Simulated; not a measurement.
**MoS₂: a line through a two-coordinate scan**

Aim: follow the energy of MoS₂ (R3m, No. 160; 9 atoms in the cell) along one coordinate, opening across the cut, with the other held at slide along a1 − a2 (3.153 Å) = 0.333.

Computed with an electronic-structure code (DFT PBE+D3(BJ), scalar-relativistic, plane waves, PAW, unless a step's input says otherwise).

4 further runs of the same task are left out: 1 that didn't finish, 3 set aside as unsound or not needed. Runs told in other sessions of the task aren't counted.

### 1 The starting structure

The structure is trigonal, space group R3m (No. 160). Conventional cell: a = 3.153 Å, b = 3.153 Å, c = 17.994 Å, α = 90.00°, β = 90.00°, γ = 120.00°. Around Mo (site symmetry 3m) lie 6 S at 2.40 Å. S (site symmetry 3m) is surrounded by 3 Mo at 2.40 Å.

Coordinates:

```
CELL_PARAMETERS angstrom
1.57657 0.91024 5.99789
-1.57657 0.91024 5.99789
0.00000 -1.82047 5.99789
ATOMIC_POSITIONS crystal
Mo 0.00002 0.00002 0.00002
S 0.75354 0.75354 0.75354
S 0.57975 0.57975 0.57975
```

This cell was relaxed beforehand with the same method: volume 17.21 Å³/atom, gap on the mesh 0.79 eV.

### 2 The scan

Rigid slide and opening across a plane, one cut a cell; the plane is (0 0 −1) of the conventional cell, and the faces at the cut hold S and S.

First coordinate, slide along a1 − a2 (3.153 Å): 6 values from 0.000 to 0.833, periodic. Second coordinate, opening across the cut: 5 values from −0.25 to 2.20 Å.

Nothing else is relaxed (rigid halves). Energies count from the perfect crystal. Points are written as (first, second).

### 3 The run at (0.333, −0.25 Å)

Input file input.yaml:

```yaml
crystal:
  lattice:
    - [-1.5765748091, -2.7307076713, 0.0]
    - [1.5765748091, -2.7307076713, 0.0]
    - [-1.0510498728, 0.0, 17.7436700547]
  atoms:
    - { symbol: Mo, position: [0.7182970102, 1.2817029898, 0.8451089693] }
    - { symbol: Mo, position: [0.2769835728, 0.3896830939, 0.1690492816] }
    - { symbol: Mo, position: [0.4976402915, 0.8356930418, 0.5070791254] }
    - { symbol: S, position: [0.8016147317, 1.1983852683, 0.5951558049] }
    - { symbol: S, position: [0.0222714504, 0.6443952163, 0.9331856488] }
    - { symbol: S, position: [0.580958013, 0.7523753203, 0.257125961] }
    - { symbol: S, position: [0.8603612438, 1.1396387562, 0.4189162685] }
    - { symbol: S, position: [0.0810179625, 0.5856487041, 0.7569461124] }
    - { symbol: S, position: [0.6397045251, 0.6936288082, 0.0808864246] }
basis:
  ecutwfc: 420
kpoints:
  mp_grid: { grid: [10, 10, 2] }
hamiltonian:
  xc: pbe
  pseudopotentials: { kind: paw, paw: { folder: soft_1 } }
  dispersion: d3bj
scf:
  occupations: { method: gaussian, width: 0.05 }
output:
  forces: true
  stress: true
  eigenvalues: true
```

On the command line:

```console
$ dft run input.yaml --threads 2 --pin off --max-ram 4096MiB --backend cpu --events-out ev --progress --plain --runs-dir out
```

The log of the run, shortened:

```text
Warning: RAYON_NUM_THREADS=2 ignored (pool sized by the plan → 2); use --threads N
[...]
Pseudopotentials: kind: paw
Pseudopotential: Mo, paw, valence charge 14, recommended cutoff 420 eV (normal), <dir>
Pseudopotential: S, paw, valence charge 6, recommended cutoff 420 eV (normal), <dir>
Functional definition: PBE
[...]
Crystal: 9 atoms, lattice volume = 152.779 Å³
Basis set: ecut = 420 eV, 2949 PW (Γ), exchange–correlation on 48×48×240 points (8 copies of the dense FFT grid, shifted against one another)
Bands: 48, of which v1, the nominal top of the filled ones, is band 39 counted from 1 (38 counted from 0)
Symmetry: 1 space group operations
Space group: P1 (ITA 1), of the structure as read, at distance tolerance 5.3e-5 Å
k-points: 104 of 200 (time reversal used)
[...]
SCF iter   1: F=—  HF=-20294.316978 eV  |F-HF|=—  |Δ(HF+E_count)|=         —  Δρ=6.17e-2  dr2=7.33e0  ethr=3.10e-3  ⟨swp⟩=10.1  Hψ=24666  notcnv=0
[...]
SCF iter   8: F=-20292.066044 eV  HF=-20292.066044 eV  |F-HF|=4.64e-8  |Δ(HF+E_count)|=   2.12e-6  Δρ=4.32e-6  dr2=3.24e-8  ethr=1.28e-10  ⟨swp⟩=13.6  Hψ=25379  notcnv=0
[...]
SCF converged after 8 iterations
Free energy (F): -20292.066044 eV
[...]
E sigma→0 (E₀):  -20292.066044 eV
Fermi energy:    12.348236 eV
[...]
--- Forces (eV/Å), atoms counted from 1 ---
  atom   1  Mo    -0.02054449    -0.05182633    -0.08206585
  atom   2  Mo     0.03418264     0.04186036     0.05442115
  atom   3  Mo     0.00020155     0.00009052     0.00267125
  atom   4  S     -0.00014200     0.00026883    -0.00172518
  atom   5  S     -0.18045467    -0.32271668    -0.54033113
  atom   6  S     -0.01364436     0.00468130     0.00961512
  atom   7  S     -0.00005150    -0.00001359    -0.00122653
  atom   8  S     -0.01084472     0.00953871     0.00104957
[...]
--- Stress (GPa, compression-positive) ---
        0.048076       0.301517       0.662551
        0.301517       0.392170       1.138268
        0.662551       1.138268       1.958149
  P = ⅓ Tr σ = 0.7995 GPa (7.995 kbar)
--- Band table (eV; the first three rows and the last of 104) ---
[...]
```

It took 57 s on 2 threads of Arm Neoverse N1, shared host; peak memory 0.74 GiB.

On the map this point reads 0.353 J/m².

### 4 Point (0.333, 0.00 Å)

Input file input.yaml:

```yaml
crystal:
  lattice:
    - [-1.5765748091, -2.7307076713, 0.0]
    - [1.5765748091, -2.7307076713, 0.0]
    - [-1.0510498728, 0.0, 17.9936700547]
  atoms:
    - { symbol: Mo, position: [0.7222109281, 1.2777890719, 0.8333672156] }
    - { symbol: Mo, position: [0.2777664837, 0.388900183, 0.1667005489] }
    - { symbol: Mo, position: [0.4999887059, 0.8333446274, 0.5000338822] }
    - { symbol: S, position: [0.8043710519, 1.1956289481, 0.5868868442] }
    - { symbol: S, position: [0.0265932742, 0.6400733925, 0.9202201775] }
    - { symbol: S, position: [0.5821488297, 0.7511845036, 0.2535535108] }
    - { symbol: S, position: [0.8623013533, 1.1376986467, 0.4130959402] }
    - { symbol: S, position: [0.0845235755, 0.5821430912, 0.7464292735] }
    - { symbol: S, position: [0.640079131, 0.6932542023, 0.0797626069] }
basis:
  ecutwfc: 420
kpoints:
  mp_grid: { grid: [10, 10, 2] }
hamiltonian:
  xc: pbe
  pseudopotentials: { kind: paw, paw: { folder: soft_1 } }
  dispersion: d3bj
scf:
  occupations: { method: gaussian, width: 0.05 }
output:
  forces: true
  stress: true
  eigenvalues: true
```

On the command line:

```console
$ dft run input.yaml --threads 2 --pin off --max-ram 4096MiB --backend cpu --events-out ev --progress --plain --runs-dir out
```

The log of the run, shortened:

```text
Warning: RAYON_NUM_THREADS=2 ignored (pool sized by the plan → 2); use --threads N
[...]
[... 4 set-up lines as earlier in the session ...]
[...]
Crystal: 9 atoms, lattice volume = 154.931 Å³
Basis set: ecut = 420 eV, 2999 PW (Γ), exchange–correlation on 48×48×250 points (8 copies of the dense FFT grid, shifted against one another)
Bands: 48, of which v1, the nominal top of the filled ones, is band 39 counted from 1 (38 counted from 0)
[... 1 set-up line as earlier in the session ...]
Space group: P1 (ITA 1), of the structure as read, at distance tolerance 5.4e-5 Å
k-points: 104 of 200 (time reversal used)
[...]
SCF iter   1: F=—  HF=-20294.434938 eV  |F-HF|=—  |Δ(HF+E_count)|=         —  Δρ=6.15e-2  dr2=7.39e0  ethr=3.10e-3  ⟨swp⟩=10.0  Hψ=24571  notcnv=0
[...]
SCF iter   8: F=-20292.169280 eV  HF=-20292.169280 eV  |F-HF|=3.37e-8  |Δ(HF+E_count)|=   2.37e-6  Δρ=4.25e-6  dr2=2.93e-8  ethr=1.28e-10  ⟨swp⟩=14.2  Hψ=26686  notcnv=0
[...]
SCF converged after 8 iterations
Free energy (F): -20292.169280 eV
[...]
E sigma→0 (E₀):  -20292.169280 eV
Fermi energy:    12.035173 eV
[...]
--- Forces (eV/Å), atoms counted from 1 ---
  atom   1  Mo    -0.01235941    -0.02710910    -0.04068973
  atom   2  Mo     0.01695843     0.02320782     0.01449829
  atom   3  Mo     0.00010529     0.00004520     0.00353926
  atom   4  S     -0.00006972     0.00014502    -0.00223821
  atom   5  S     -0.08956703    -0.16118958    -0.19998200
  atom   6  S     -0.00633383     0.00189047     0.00886805
  atom   7  S     -0.00002413    -0.00001966    -0.00143787
  atom   8  S     -0.00476263     0.00457244     0.00120852
[...]
--- Stress (GPa, compression-positive) ---
       -0.049377       0.155763       0.358981
        0.155763       0.128263       0.616585
        0.358981       0.616585       0.829166
  P = ⅓ Tr σ = 0.3027 GPa (3.027 kbar)
--- Band table (eV; the first three rows and the last of 104) ---
[...]
```

Run time: 60 s. Hardware: 2 threads of Arm Neoverse N1, shared host; peak memory 0.75 GiB.

On the map this point reads 0.160 J/m².

### 5 Point (0.333, 0.40 Å)

Input file input.yaml:

```yaml
crystal:
  lattice:
    - [-1.5765748091, -2.7307076713, 0.0]
    - [1.5765748091, -2.7307076713, 0.0]
    - [-1.0510498728, 0.0, 18.3936700547]
  atoms:
    - { symbol: Mo, position: [0.7282518992, 1.2717481008, 0.8152443023] }
    - { symbol: Mo, position: [0.2789748744, 0.3876917923, 0.1630753768] }
    - { symbol: Mo, position: [0.5036133868, 0.8297199465, 0.4891598396] }
    - { symbol: S, position: [0.8086253187, 1.1913746813, 0.5741240439] }
    - { symbol: S, position: [0.0332638311, 0.6334028355, 0.9002085066] }
    - { symbol: S, position: [0.5839868063, 0.749346527, 0.2480395811] }
    - { symbol: S, position: [0.8652958323, 1.1347041677, 0.4041125032] }
    - { symbol: S, position: [0.0899343447, 0.576732322, 0.730196966] }
    - { symbol: S, position: [0.6406573199, 0.6926760135, 0.0780280404] }
basis:
  ecutwfc: 420
kpoints:
  mp_grid: { grid: [10, 10, 2] }
hamiltonian:
  xc: pbe
  pseudopotentials: { kind: paw, paw: { folder: soft_1 } }
  dispersion: d3bj
scf:
  occupations: { method: gaussian, width: 0.05 }
output:
  forces: true
  stress: true
  eigenvalues: true
```

On the command line:

```console
$ dft run input.yaml --threads 2 --pin off --max-ram 4096MiB --backend cpu --events-out ev --progress --plain --runs-dir out
```

The log of the run, shortened:

```text
Warning: RAYON_NUM_THREADS=2 ignored (pool sized by the plan → 2); use --threads N
[...]
[... 4 set-up lines as earlier in the session ...]
[...]
Crystal: 9 atoms, lattice volume = 158.376 Å³
Basis set: ecut = 420 eV, 3067 PW (Γ), exchange–correlation on 48×48×250 points (8 copies of the dense FFT grid, shifted against one another)
Bands: 48, of which v1, the nominal top of the filled ones, is band 39 counted from 1 (38 counted from 0)
[... 2 set-up lines as earlier in the session ...]
k-points: 104 of 200 (time reversal used)
[...]
SCF iter   1: F=—  HF=-20294.479388 eV  |F-HF|=—  |Δ(HF+E_count)|=         —  Δρ=6.09e-2  dr2=7.43e0  ethr=3.10e-3  ⟨swp⟩=10.3  Hψ=24929  notcnv=0
[...]
SCF iter   8: F=-20292.200176 eV  HF=-20292.200176 eV  |F-HF|=3.82e-8  |Δ(HF+E_count)|=   2.97e-6  Δρ=5.73e-6  dr2=8.94e-8  ethr=1.28e-10  ⟨swp⟩=12.3  Hψ=28333  notcnv=0
[...]
SCF converged after 8 iterations
Free energy (F): -20292.200176 eV
[...]
E sigma→0 (E₀):  -20292.200176 eV
Fermi energy:    11.641774 eV
[...]
--- Forces (eV/Å), atoms counted from 1 ---
  atom   1  Mo    -0.00498198    -0.00869594    -0.02048095
  atom   2  Mo     0.00486837     0.00827755    -0.00355885
  atom   3  Mo     0.00003367     0.00001697     0.00470258
  atom   4  S     -0.00001878     0.00004779    -0.00287348
  atom   5  S     -0.02598462    -0.04810728     0.05488970
  atom   6  S     -0.00180240     0.00043626     0.00881585
  atom   7  S     -0.00000660    -0.00001384    -0.00176711
  atom   8  S     -0.00125638     0.00135152     0.00034944
[...]
--- Stress (GPa, compression-positive) ---
       -0.081475       0.049962       0.120489
        0.049962      -0.024536       0.206848
        0.120489       0.206848      -0.047971
  P = ⅓ Tr σ = -0.0513 GPa (-0.513 kbar)
--- Band table (eV; the first three rows and the last of 104) ---
[...]
```

Wall time 64 s (2 threads of Arm Neoverse N1, shared host); peak memory 0.76 GiB.

Energy on the map's scale: 0.103 J/m².

(Continued in part 2 of 2.)
